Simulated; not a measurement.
Debugging a calculation of the elastic constants of SnTe, space group F-43m (Python API).

Contents of `snte.vasp`:
```text
SnTe
1.0
   0.00000000    3.61114600    3.61114600
   3.61114600    0.00000000    3.61114600
   3.61114600    3.61114600    0.00000000
Sn Te
1 1
Direct
   0.00000000    0.00000000    0.00000000
   0.75000000    0.75000000    0.75000000
```

The script, `run_elastic.py`:
```python
"""Elastic constants of SnTe."""

import dft
from ase.io import read
import numpy as np


def main() -> None:
    atoms = read("snte.vasp", format="poscar")
    cell = dft.Crystal.from_ase(atoms)

    setup = cell.calculation().functional("pbesol").occupations("fixed").basis(450).kpoints(6, 6, 6)
    out = setup.elastic("relaxed-ion").run(threads=1)
    elastic = out.elastic

    C = np.asarray(elastic.c_gpa)
    for i in range(6):
        for j in range(i, 6):
            if abs(C[i, j]) > 0.05:
                print(f"C{i + 1}{j + 1} = {C[i, j]:.1f} GPa")
    print("smallest eigenvalue of C:", round(elastic.stability.min_eigenvalue_gpa, 1), "GPa; tensor positive definite:", elastic.stability.min_eigenvalue_gpa > 0)
    # averaged moduli need a positive definite tensor
    if elastic.stability.min_eigenvalue_gpa > 0:
        m = elastic.moduli
        anisotropy = 5 * m.g_voigt_gpa / m.g_reuss_gpa + m.k_voigt_gpa / m.k_reuss_gpa - 6
        print(f"Voigt K {m.k_voigt_gpa:.1f} G {m.g_voigt_gpa:.1f}; Reuss K {m.k_reuss_gpa:.1f} G {m.g_reuss_gpa:.1f}; universal anisotropy index {anisotropy:.3f}")


if __name__ == "__main__":
    main()
```

Running `python run_elastic.py` prints:
```text
Traceback (most recent call last):
  File "run_elastic.py", line 30, in <module>
    main()
    ~~~~^^
  File "run_elastic.py", line 9, in main
    atoms = read("snte.vasp", format="poscar")
  ...
ase.io.formats.UnknownFileTypeError: poscar
```
(Library frames cut from the traceback.)

Why does it end like this?

The fault: the file is read under the wrong format. The correction:

```diff
--- before
+++ after
@@ -8,3 +8,3 @@
 def main() -> None:
-    atoms = read("snte.vasp", format="poscar")
+    atoms = read("snte.vasp", format="vasp")
     cell = dft.Crystal.from_ase(atoms)
```

After the fix:

```console
$ python run_elastic.py
C11 = 23.9 GPa
C12 = 20.8 GPa
C13 = 20.8 GPa
C22 = 23.9 GPa
C23 = 20.8 GPa
C33 = 23.9 GPa
C44 = -8.0 GPa
C55 = -8.0 GPa
C66 = -8.0 GPa
smallest eigenvalue of C: -8.0 GPa; tensor positive definite: False
```

What to keep in mind:
- With fixed filling the reported Fermi level is the top filled level among the k-points of the SCF.
- The structure comes from a database of computed cells and needn't be a stable or known phase.
- The constants belong to the cell that was strained; where it wasn't relaxed first it may be under stress.
- Wall time of the script: 2.5 min on 1 thread of Arm Neoverse V1 (shared host), peak memory 0.56 GiB.

(A comment or docstring line of the script was reworded after the run, the code is as it ran.)
